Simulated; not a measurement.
MgMn2O3, space group C2/m, a conversion between chain and input file

Program: the program's Python interface.

The script reads `input.yaml`:
```yaml
crystal:
  lattice:
    - [5.260561, 0.0, 0.0]
    - [0.0, 3.082479, 0.0]
    - [-0.05643, 0.0, 7.608203]
  atoms:
    - { symbol: Mg, position: [0.749993, 0.75, 0.499997] }
    - { symbol: Mg, position: [0.250007, 0.25, 0.500003] }
    - { symbol: Mn, position: [0.411054, 0.75, 0.171006], spin: 4.0 }
    - { symbol: Mn, position: [0.588946, 0.25, 0.828994], spin: 4.0 }
    - { symbol: Mn, position: [0.911053, 0.25, 0.171007], spin: 4.0 }
    - { symbol: Mn, position: [0.088947, 0.75, 0.828993], spin: 4.0 }
    - { symbol: O, position: [0.750003, 0.75, 5.0e-06] }
    - { symbol: O, position: [0.249997, 0.25, 0.999995] }
    - { symbol: O, position: [0.919203, 0.25, 0.654564] }
    - { symbol: O, position: [0.419202, 0.75, 0.654572] }
    - { symbol: O, position: [0.080797, 0.75, 0.345436] }
    - { symbol: O, position: [0.580798, 0.25, 0.345428] }
magnetization:
  spin_polarized: true
kpoints:
  mp_grid: { grid: [5, 8, 3] }
hamiltonian:
  xc: pbesol
scf:
  occupations: { method: cold, width: 0.15 }
basis:
  ecutwfc: "16 Ha"
output:
  stress: true
  eigenvalues: true
elastic:
  mode: relaxed_ion
```

Notebook, run cell by cell (the value of a cell's last expression is shown):

In [1]:
```python
import dft
```

In [2]:
```python
model = dft.Calculation.from_yaml("input.yaml")
print(model.to_python())
```
```text
(
    az.Lattice.of(((5.260561, 0.0, 0.0), (0.0, 3.082479, 0.0), (-0.05643, 0.0, 7.608203)))
    .atom("Mg", (0.749993, 0.75, 0.499997))
    .atom("Mg", (0.250007, 0.25, 0.500003))
    .atom("Mn", (0.411054, 0.75, 0.171006), moment=4.0)
    .atom("Mn", (0.588946, 0.25, 0.828994), moment=4.0)
    .atom("Mn", (0.911053, 0.25, 0.171007), moment=4.0)
    .atom("Mn", (0.088947, 0.75, 0.828993), moment=4.0)
    .atom("O", (0.750003, 0.75, 5e-06))
    .atom("O", (0.249997, 0.25, 0.999995))
    .atom("O", (0.919203, 0.25, 0.654564))
    .atom("O", (0.419202, 0.75, 0.654572))
    .atom("O", (0.080797, 0.75, 0.345436))
    .atom("O", (0.580798, 0.25, 0.345428))
    .calculation()
    .basis(cutoff=435.382179935808)
    .kpoints(5, 8, 3)
    .functional("pbesol")
    .spin("collinear")
    .occupations(method="cold", width=0.15)
    .elastic(mode="relaxed_ion")
    .stress()
    .band_table(publish=True)
)
```

The input is only written out: it wasn't run, and its settings aren't tested. The structure comes from a database and needn't be a stable phase.

Run time: the run behind this (12 atoms in its input) needed 0.3 s on one thread of Arm Neoverse V2. The host was shared with other jobs. The program was a development build.
